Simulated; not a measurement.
# BGe+ (triplet): from Hartree-Fock to the top rungs at distance Ge1–B2 = 1.772 Å, cc-pVDZ

How much of the correlation energy of BGe+ (triplet) does each wave-function method recover here?

Computed with an electronic-structure code, Gaussian basis. Level: cc-pVDZ, core rule «outside noble gas», up to 15 orbitals frozen.

Plan: UHF; CCSD(T) on ROHF; CCSD(T) on UHF; BCCD(T) on ROHF; CISD; CCSDT(Q) on ROHF; CCSDT(Q) on UHF; CASSCF and MRCISD+Q, 4 electrons in 4 orbitals; CASSCF and NEVPT2, 4 electrons in 4 orbitals; CASSCF and MRCISD+Q, 6 electrons in 8 orbitals; CASSCF and NEVPT2, 6 electrons in 8 orbitals; Full CI.

21 further runs of the same task are left out: 14 that didn't finish, 7 set aside as unsound or not needed.

### 1 The system

The geometry derives from a PBE0/def2-TZVP stationary point (not a proven minimum). One bond is set to the value named and the two fragments are kept rigid. No spin-orbit coupling is included. The filled d shell of Ge may be among the frozen orbitals whatever the setting's name suggests; the logs give the count.

2 atoms, charge 1, spin multiplicity 3.

Atoms are counted from 1 here; the program's logs count them from 0.

Bond lengths: Ge1–B2 1.772 Å.

In the tables R marks a restricted open-shell determinant and U an unrestricted one; 'pair' is the active space of 4 electrons in 4 orbitals; 'valence' is the active space of 6 electrons in 8 orbitals; energies count from the table's Hartree-Fock row.

### 2 UHF

in.yaml reads:

```yaml
crystal:
  periodic: [false, false, false]
  atoms:
    - {symbol: Ge, position_ang: [0.000000, 0.000000, 0.000000]}
    - {symbol: B, position_ang: [0.000000, 0.000000, 1.772000]}
basis:
  gaussian: {orbitals: cc-pVDZ}
total_charge: 1
magnetization: {spin_polarized: true, initial_magnetization: 2}
hamiltonian: {xc: hf}
output: {orbitals: {seedname: orbitals}}
```

Command:

```sh
dft run in.yaml --threads 1 --pin off --events-out ev --progress --plain --max-ram 2393MiB
```

What it wrote:

```text
Functional definition: HF
  name "HF"
  cite "Fock, Z. Phys. 61, 126 (1930) doi:10.1007/BF01340294"
  parent pbe
  exchange = exact_x
  correlation = 0
462 factors; integrals over basis functions are off by at most 1.2e-3 eV
mean field evaluation 1: about -57131.2209 eV, gradient 4.9e0 eV
mean field evaluation 2: about -57131.2824 eV, gradient 4.8e0 eV
mean field evaluation 4: about -57131.6495 eV, gradient 1.4e0 eV
mean field evaluation 8: about -57131.8173 eV, gradient 1.0e0 eV
mean field evaluation 16: about -57132.1695 eV, gradient 1.4e0 eV
mean field evaluation 32: about -57132.1332 eV, gradient 8.6e-3 eV
mean field evaluation 64: about -57132.2089 eV, gradient 3.8e-1 eV
mean field evaluation 96: about -57132.1364 eV, gradient 7.9e-2 eV
mean field evaluation 128: about -57131.7578 eV, gradient 2.7e0 eV
mean field evaluation 160: about -57132.1034 eV, gradient 9.7e-1 eV
mean field evaluation 192: about -57131.6451 eV, gradient 3.9e-2 eV
mean field -57132.23111691 eV, -2099.5707679294 hartree, gradient 1.9e-5 eV, S^2 2.488827; 8 other end points of the search recorded, 0 dependent functions left out
reference -57132.23111691 eV, -2099.5707679294 hartree; 19, 17 occupied and 22, 24 virtual orbitals, 462 factors
Total energy: -57132.23111691 eV, -2099.5707679294 hartree
```

It took 2.6 s on 1 thread of Arm Neoverse V1, shared host.

From the report: ⟨S²⟩ of the determinant 2.489 (pure triplet: 2.00).

### 3 CCSD(T) on ROHF

in.yaml reads:

```yaml
crystal:
  periodic: [false, false, false]
  atoms:
    - {symbol: Ge, position_ang: [0.000000, 0.000000, 0.000000]}
    - {symbol: B, position_ang: [0.000000, 0.000000, 1.772000]}
basis:
  gaussian: {orbitals: cc-pVDZ}
total_charge: 1
magnetization: {spin_polarized: false, initial_magnetization: 2}
correlation: {method: ccsd_t, electrons: outside_noble_gas}
output: {forces: true}
```

Launched as before.

What it wrote, shortened:

```text
Functional definition: HF
  name "HF"
  cite "Fock, Z. Phys. 61, 126 (1930) doi:10.1007/BF01340294"
  parent pbe
[...]
462 factors; integrals over basis functions are off by at most 1.2e-3 eV
[...]
mean field -57131.90219061 eV, -2099.5586801108 hartree, gradient 3.4e-6 eV, S^2 2.000000; 7 other end points of the search recorded, 0 dependent functions left out
[...]
determinant -57131.90219061 eV, -2099.5586801108 hartree, with singles and doubles -57134.88205816 eV, -2099.6681882232 hartree
determinant -57131.65073852 eV, -2099.5494394168 hartree, with singles and doubles -57135.37914453 eV, -2099.6864558105 hartree
determinant -57129.44888785 eV, -2099.4685228973 hartree, with singles and doubles -57132.56056733 eV, -2099.5828750090 hartree
determinant -57128.67083017 eV, -2099.4399298050 hartree, with singles and doubles -57132.46876175 eV, -2099.5795012160 hartree
[...]
determinant -57131.65073852 eV, -2099.5494394168 hartree, with singles and doubles -57135.37850401 eV, -2099.6864322718 hartree
15 core orbitals not correlated: weight in the atoms' cores, before any rotation towards them, 0.999 or more for the frozen orbitals, at most 0.001 for the correlated occupied ones
reference -57131.65073852 eV, -2099.5494394168 hartree; 4, 2 occupied and 22, 24 virtual orbitals, 462 factors
second order -2.82254566 eV of doubles, -0.04932933 eV of singles
cycle   1  -3.72776364 eV  change    1.9e-6 eV  update   2.3e-6
[...]
cycle  12  -3.72776111 eV  change   -2.5e-8 eV  update   3.0e-8
perturbative correction -0.23241144 eV, -0.0085409630 hartree
[...]
Total energy: -57135.61091108 eV, -2099.6949730740 hartree
Atom 0 at     0.000000     0.000000     0.000000 Å, force     0.000000    -0.000000    -5.837137 eV/Å
Atom 1 at     0.000000     0.000000     1.772000 Å, force    -0.000000     0.000000     5.837137 eV/Å
Dipole moment:    -0.000000     0.000000     0.292628 e Å
```

Wall time 6 s (1 thread of Arm Neoverse V1, shared host).

From the report: correlation -3.9602 eV; T1 0.058; largest double amplitude 0.18.

### 4 CCSD(T) on UHF

Changes to in.yaml since step 3:

```diff
@@ -8,3 +8,3 @@
 total_charge: 1
-magnetization: {spin_polarized: false, initial_magnetization: 2}
+magnetization: {spin_polarized: true, initial_magnetization: 2}
 correlation: {method: ccsd_t, electrons: outside_noble_gas}
```

The command is unchanged.

What it wrote, shortened:

```text
Functional definition: HF
  name "HF"
  cite "Fock, Z. Phys. 61, 126 (1930) doi:10.1007/BF01340294"
  parent pbe
[...]
462 factors; integrals over basis functions are off by at most 1.2e-3 eV
[...]
mean field -57132.23111691 eV, -2099.5707679294 hartree, gradient 3.7e-6 eV, S^2 2.488829; 20 other end points of the search recorded, 0 dependent functions left out
determinant -57132.23111691 eV, -2099.5707679294 hartree, with singles and doubles -57135.14081331 eV, -2099.6776972996 hartree
determinant -57132.13328149 eV, -2099.5671725440 hartree, with singles and doubles -57135.30053417 eV, -2099.6835669332 hartree
determinant -57131.95474468 eV, -2099.5606114371 hartree, with singles and doubles -57134.88648434 eV, -2099.6683508823 hartree
determinant -57131.85139585 eV, -2099.5568134379 hartree, with singles and doubles -57135.22177896 eV, -2099.6806727325 hartree
[...]
determinant -57131.64513979 eV, -2099.5492336673 hartree, with singles and doubles -57135.38529632 eV, -2099.6866818845 hartree
15 core orbitals not correlated: weight in the atoms' cores, before any rotation towards them, 0.999 or more for the frozen orbitals, at most 0.001 for the correlated occupied ones
reference -57131.64513979 eV, -2099.5492336673 hartree; 4, 2 occupied and 22, 24 virtual orbitals, 462 factors
second order -2.84564933 eV of doubles, -0.00000000 eV of singles
cycle   1  -3.74015481 eV  change    1.7e-6 eV  update   9.5e-6
[...]
cycle   5  -3.74015032 eV  change    5.8e-7 eV  update   5.6e-7
perturbative correction -0.22558270 eV, -0.0082900112 hartree
[...]
Total energy: -57135.61087281 eV, -2099.6949716676 hartree
Atom 0 at     0.000000     0.000000     0.000000 Å, force    -0.000001     0.000000    -5.847614 eV/Å
Atom 1 at     0.000000     0.000000     1.772000 Å, force     0.000001    -0.000000     5.847614 eV/Å
Dipole moment:     0.000001    -0.000000     0.289637 e Å
```

It took 12 s on 1 thread of Arm Neoverse V1, shared host.

From the report: ⟨S²⟩ of the determinant 2.099 (pure triplet: 2.00); correlation -3.9657 eV; T1 0.060; largest double amplitude 0.19.

### 5 BCCD(T) on ROHF

in.yaml reads:

```yaml
crystal:
  periodic: [false, false, false]
  atoms:
    - {symbol: Ge, position_ang: [0.000000, 0.000000, 0.000000]}
    - {symbol: B, position_ang: [0.000000, 0.000000, 1.772000]}
basis:
  gaussian: {orbitals: cc-pVDZ}
total_charge: 1
magnetization: {spin_polarized: false, initial_magnetization: 2}
correlation: {method: bccd_t, electrons: outside_noble_gas}
```

Launched as before.

What it wrote, shortened:

```text
Functional definition: HF
  name "HF"
  cite "Fock, Z. Phys. 61, 126 (1930) doi:10.1007/BF01340294"
  parent pbe
[...]
462 factors; integrals over basis functions are off by at most 1.2e-3 eV
[...]
mean field -57131.90219061 eV, -2099.5586801108 hartree, gradient 3.4e-6 eV, S^2 2.000000; 7 other end points of the search recorded, 0 dependent functions left out
[...]
determinant -57131.90219061 eV, -2099.5586801108 hartree, with singles and doubles -57134.88205816 eV, -2099.6681882232 hartree
determinant -57131.65073852 eV, -2099.5494394168 hartree, with singles and doubles -57135.37914453 eV, -2099.6864558105 hartree
determinant -57129.44888785 eV, -2099.4685228973 hartree, with singles and doubles -57132.56056733 eV, -2099.5828750090 hartree
determinant -57128.67083017 eV, -2099.4399298050 hartree, with singles and doubles -57132.46876175 eV, -2099.5795012160 hartree
determinant -57131.90219061 eV, -2099.5586801108 hartree, with singles and doubles -57134.88198928 eV, -2099.6681856919 hartree
determinant -57131.65073852 eV, -2099.5494394168 hartree, with singles and doubles -57135.37850401 eV, -2099.6864322718 hartree
15 core orbitals not correlated: weight in the atoms' cores, before any rotation towards them, 0.999 or more for the frozen orbitals, at most 0.001 for the correlated occupied ones
reference -57131.65073852 eV, -2099.5494394168 hartree; 4, 2 occupied and 22, 24 virtual orbitals, 462 factors
second order -2.82254566 eV of doubles, -0.04932933 eV of singles
cycle   1  -3.70593296 eV  change    2.2e-2 eV  update   2.9e-2
[...]
cycle  14  -3.69868919 eV  change   -7.6e-8 eV  update   4.1e-6
perturbative correction -0.24972300 eV, -0.0091771509 hartree
Total energy: -57135.59915070 eV, -2099.6945408883 hartree
```

It took 5.5 s on 1 thread of Arm Neoverse V1, shared host.

From the report: correlation -3.9484 eV; largest double amplitude 0.18.

### 6 CISD

Changes to in.yaml since step 5:

```diff
@@ -9,2 +9,2 @@
 magnetization: {spin_polarized: false, initial_magnetization: 2}
-correlation: {method: bccd_t, electrons: outside_noble_gas}
+correlation: {active_space: {ras: {orbitals: [2, 2, 22], electrons: 6, max_holes: 2, max_particles: 2}, fixed_orbitals: true}}
```

Same command.

What it wrote:

```text
Functional definition: HF
  name "HF"
  cite "Fock, Z. Phys. 61, 126 (1930) doi:10.1007/BF01340294"
  parent pbe
  exchange = exact_x
  correlation = 0
462 factors; integrals over basis functions are off by at most 1.2e-3 eV
mean field evaluation 1: about -57131.2027 eV, gradient 6.0e0 eV
mean field evaluation 2: about -57131.2607 eV, gradient 6.0e0 eV
mean field evaluation 4: about -57131.5670 eV, gradient 2.2e0 eV
mean field evaluation 8: about -57131.6465 eV, gradient 3.9e-1 eV
mean field evaluation 16: about -57131.0568 eV, gradient 6.6e0 eV
mean field evaluation 32: about -57131.9022 eV, gradient 2.9e-4 eV
mean field evaluation 64: about -57131.8891 eV, gradient 6.1e-1 eV
mean field -57131.90219061 eV, -2099.5586801108 hartree, gradient 3.4e-6 eV, S^2 2.000000; 5 other end points of the search recorded, 0 dependent functions left out
reference -57131.90219061 eV, -2099.5586801108 hartree; 19, 17 occupied and 22, 24 virtual orbitals, 462 factors
state -57134.77117447 eV, -2099.6641133230 hartree
Total energy: -57134.77117447 eV, -2099.6641133230 hartree
```

It took 1.8 s on 1 thread of Arm Neoverse V1, shared host.

From the report: 5,296 determinants.

### 7 CCSDT(Q) on ROHF

Changes to in.yaml since step 6:

```diff
@@ -9,2 +9,2 @@
 magnetization: {spin_polarized: false, initial_magnetization: 2}
-correlation: {active_space: {ras: {orbitals: [2, 2, 22], electrons: 6, max_holes: 2, max_particles: 2}, fixed_orbitals: true}}
+correlation: {method: ccsdt_q, electrons: outside_noble_gas}
```

Launched as before.

What it wrote, shortened:

```text
Functional definition: HF
  name "HF"
  cite "Fock, Z. Phys. 61, 126 (1930) doi:10.1007/BF01340294"
  parent pbe
[...]
770 factors; integrals over basis functions are off by at most 2.0e-7 eV
[...]
mean field -57131.90224780 eV, -2099.5586822125 hartree, gradient 2.9e-6 eV, S^2 2.000000; 8 other end points of the search recorded, 0 dependent functions left out
[...]
determinant -57131.90224780 eV, -2099.5586822125 hartree, with singles and doubles -57134.88211904 eV, -2099.6681904606 hartree
determinant -57131.65081147 eV, -2099.5494420978 hartree, with singles and doubles -57135.37921325 eV, -2099.6864583360 hartree
determinant -57129.44894402 eV, -2099.4685249613 hartree, with singles and doubles -57132.56063423 eV, -2099.5828774675 hartree
determinant -57128.67090639 eV, -2099.4399326059 hartree, with singles and doubles -57132.46883832 eV, -2099.5795040300 hartree
determinant -57131.90224780 eV, -2099.5586822125 hartree, with singles and doubles -57134.88205003 eV, -2099.6681879247 hartree
determinant -57131.65081147 eV, -2099.5494420978 hartree, with singles and doubles -57135.37857315 eV, -2099.6864348126 hartree
[...]
15 core orbitals not correlated: weight in the atoms' cores, before any rotation towards them, 0.999 or more for the frozen orbitals, at most 0.001 for the correlated occupied ones
reference -57131.65081147 eV, -2099.5494420978 hartree; 4, 2 occupied and 22, 24 virtual orbitals, 770 factors
second order -2.82253812 eV of doubles, -0.04932954 eV of singles
cycle   1  -3.36525172 eV  change   -4.9e-1 eV  update   1.1e-1
[...]
cycle  22  -4.01656162 eV  change   -3.5e-7 eV  update   2.8e-7
perturbative correction -0.01692191 eV, -0.0006218686 hartree
Total energy: -57135.68429500 eV, -2099.6976698834 hartree
```

It took 9.5 s on 1 thread of Arm Neoverse V1, shared host.

From the report: correlation -4.0335 eV; T1 0.063; largest double amplitude 0.21.

### 8 CCSDT(Q) on UHF

Changes to in.yaml since step 7:

```diff
@@ -8,3 +8,3 @@
 total_charge: 1
-magnetization: {spin_polarized: false, initial_magnetization: 2}
+magnetization: {spin_polarized: true, initial_magnetization: 2}
 correlation: {method: ccsdt_q, electrons: outside_noble_gas}
```

The command is unchanged.

What it wrote, shortened:

```text
Functional definition: HF
  name "HF"
  cite "Fock, Z. Phys. 61, 126 (1930) doi:10.1007/BF01340294"
  parent pbe
[...]
770 factors; integrals over basis functions are off by at most 2.0e-7 eV
[...]
mean field -57132.23118106 eV, -2099.5707702868 hartree, gradient 1.9e-6 eV, S^2 2.488831; 20 other end points of the search recorded, 0 dependent functions left out
determinant -57132.23118106 eV, -2099.5707702868 hartree, with singles and doubles -57135.14088143 eV, -2099.6776998030 hartree
determinant -57132.13334859 eV, -2099.5671750097 hartree, with singles and doubles -57135.30060515 eV, -2099.6835695414 hartree
determinant -57131.95480186 eV, -2099.5606135386 hartree, with singles and doubles -57134.88654463 eV, -2099.6683530981 hartree
determinant -57131.85145956 eV, -2099.5568157789 hartree, with singles and doubles -57135.22184821 eV, -2099.6806752773 hartree
[...]
determinant -57131.95480186 eV, -2099.5606135386 hartree, with singles and doubles -57134.88655242 eV, -2099.6683533842 hartree
determinant -57131.85145956 eV, -2099.5568157789 hartree, with singles and doubles -57135.29391767 eV, -2099.6833237812 hartree
determinant -57131.64521237 eV, -2099.5492363347 hartree, with singles and doubles -57135.38536604 eV, -2099.6866844467 hartree
15 core orbitals not correlated: weight in the atoms' cores, before any rotation towards them, 0.999 or more for the frozen orbitals, at most 0.001 for the correlated occupied ones
reference -57131.64521237 eV, -2099.5492363347 hartree; 4, 2 occupied and 22, 24 virtual orbitals, 770 factors
second order -2.84564106 eV of doubles, -0.00000000 eV of singles
cycle   1  -3.34746215 eV  change   -5.0e-1 eV  update   1.0e-1
[...]
cycle  22  -4.02474557 eV  change    8.6e-8 eV  update   6.4e-7
perturbative correction -0.01934717 eV, -0.0007109954 hartree
Total energy: -57135.68930511 eV, -2099.6978540018 hartree
```

Run time: 17 s. Hardware: 1 thread of Arm Neoverse V1, shared host.

From the report: ⟨S²⟩ of the determinant 2.100 (pure triplet: 2.00); correlation -4.0441 eV; T1 0.066; largest double amplitude 0.22.

### 9 CASSCF and MRCISD+Q, 4 electrons in 4 orbitals

in.yaml reads:

```yaml
crystal:
  periodic: [false, false, false]
  atoms:
    - {symbol: Ge, position_ang: [0.000000, 0.000000, 0.000000]}
    - {symbol: B, position_ang: [0.000000, 0.000000, 1.772000]}
basis:
  gaussian: {orbitals: cc-pVDZ}
total_charge: 1
magnetization: {spin_polarized: false, initial_magnetization: 2}
correlation: {method: fic_mrcisd_q, electrons: outside_noble_gas, active_space: {window: {electrons: 4, orbitals: 4}}}
```

Launched as before.

What it wrote, shortened:

```text
Functional definition: HF
  name "HF"
  cite "Fock, Z. Phys. 61, 126 (1930) doi:10.1007/BF01340294"
  parent pbe
[...]
462 factors; integrals over basis functions are off by at most 1.2e-3 eV
[...]
mean field -57131.90219061 eV, -2099.5586801108 hartree, gradient 3.4e-6 eV, S^2 2.000000; 5 other end points of the search recorded, 0 dependent functions left out
reference -57131.90219061 eV, -2099.5586801108 hartree; 19, 17 occupied and 22, 24 virtual orbitals, 462 factors
state -57132.42861912 eV, -2099.5780260017 hartree
contracted CI cycle   1: correlation 0.00000000 eV, 0.0000000000 hartree, residual 1.04e1 eV
contracted CI cycle   2: correlation -2.75801928 eV, -0.1013553391 hartree, residual 2.24e0 eV
contracted CI cycle   3: correlation -2.90386855 eV, -0.1067152007 hartree, residual 7.21e-1 eV
[...]
contracted CI cycle   5: correlation -2.36376276 eV, -0.0868666793 hartree, residual 1.20e-1 eV
contracted CI cycle   6: correlation -2.36422449 eV, -0.0868836476 hartree, residual 4.43e-2 eV
contracted CI cycle   7: correlation -2.36428567 eV, -0.0868858958 hartree, residual 1.60e-2 eV
contracted CI cycle   8: correlation -2.36429360 eV, -0.0868861873 hartree, residual 6.09e-3 eV
contracted CI cycle   9: correlation -2.36429480 eV, -0.0868862315 hartree, residual 2.67e-3 eV
contracted CI cycle  10: correlation -2.36429504 eV, -0.0868862403 hartree, residual 1.30e-3 eV
contracted CI cycle  11: correlation -2.36429511 eV, -0.0868862426 hartree, residual 7.35e-4 eV
state -57132.37861805 eV, -2099.5761884964 hartree; corrected -57134.92896046 eV, -2099.6699118512 hartree
state -57132.42861912 eV, -2099.5780260017 hartree; corrected -57135.64473733 eV, -2099.6962161658 hartree
the orbitals are reached from a further start. From the first start the search ends at -57132.37816971 eV, -2099.5761720199 hartree
Total energy: -57135.64473733 eV, -2099.6962161658 hartree
```

Wall time 3.8 s (1 thread of Arm Neoverse V1, shared host).

From the report: 10 determinants; active occupations 1.84, 1.00, 1.00, 0.16.

### 10 CASSCF and NEVPT2, 4 electrons in 4 orbitals

Changes to in.yaml since step 9:

```diff
@@ -9,2 +9,2 @@
 magnetization: {spin_polarized: false, initial_magnetization: 2}
-correlation: {method: fic_mrcisd_q, electrons: outside_noble_gas, active_space: {window: {electrons: 4, orbitals: 4}}}
+correlation: {method: sc_nevpt2, electrons: outside_noble_gas, active_space: {window: {electrons: 4, orbitals: 4}}}
```

The command is unchanged.

What it wrote, shortened:

```text
Functional definition: HF
  name "HF"
  cite "Fock, Z. Phys. 61, 126 (1930) doi:10.1007/BF01340294"
  parent pbe
[...]
462 factors; integrals over basis functions are off by at most 1.2e-3 eV
[...]
mean field -57131.90219061 eV, -2099.5586801108 hartree, gradient 3.4e-6 eV, S^2 2.000000; 5 other end points of the search recorded, 0 dependent functions left out
reference -57131.90219061 eV, -2099.5586801108 hartree; 19, 17 occupied and 22, 24 virtual orbitals, 462 factors
state -57132.42861912 eV, -2099.5780260017 hartree
state -57132.42861912 eV, -2099.5780260017 hartree; corrected -57134.79382164 eV, -2099.6649455912 hartree
state -57132.37861805 eV, -2099.5761884964 hartree
state -57132.37861805 eV, -2099.5761884964 hartree; corrected -57134.05545734 eV, -2099.6378112037 hartree
state -57132.42861912 eV, -2099.5780260017 hartree; corrected -57134.79382164 eV, -2099.6649455912 hartree
the orbitals are reached from a further start. From the first start the search ends at -57132.37816971 eV, -2099.5761720199 hartree
Total energy: -57134.79382164 eV, -2099.6649455912 hartree
```

Wall time 3.3 s (1 thread of Arm Neoverse V1, shared host).

From the report: 10 determinants; active occupations 1.84, 1.00, 1.00, 0.16.

(Part 1 of 2 ends here.)
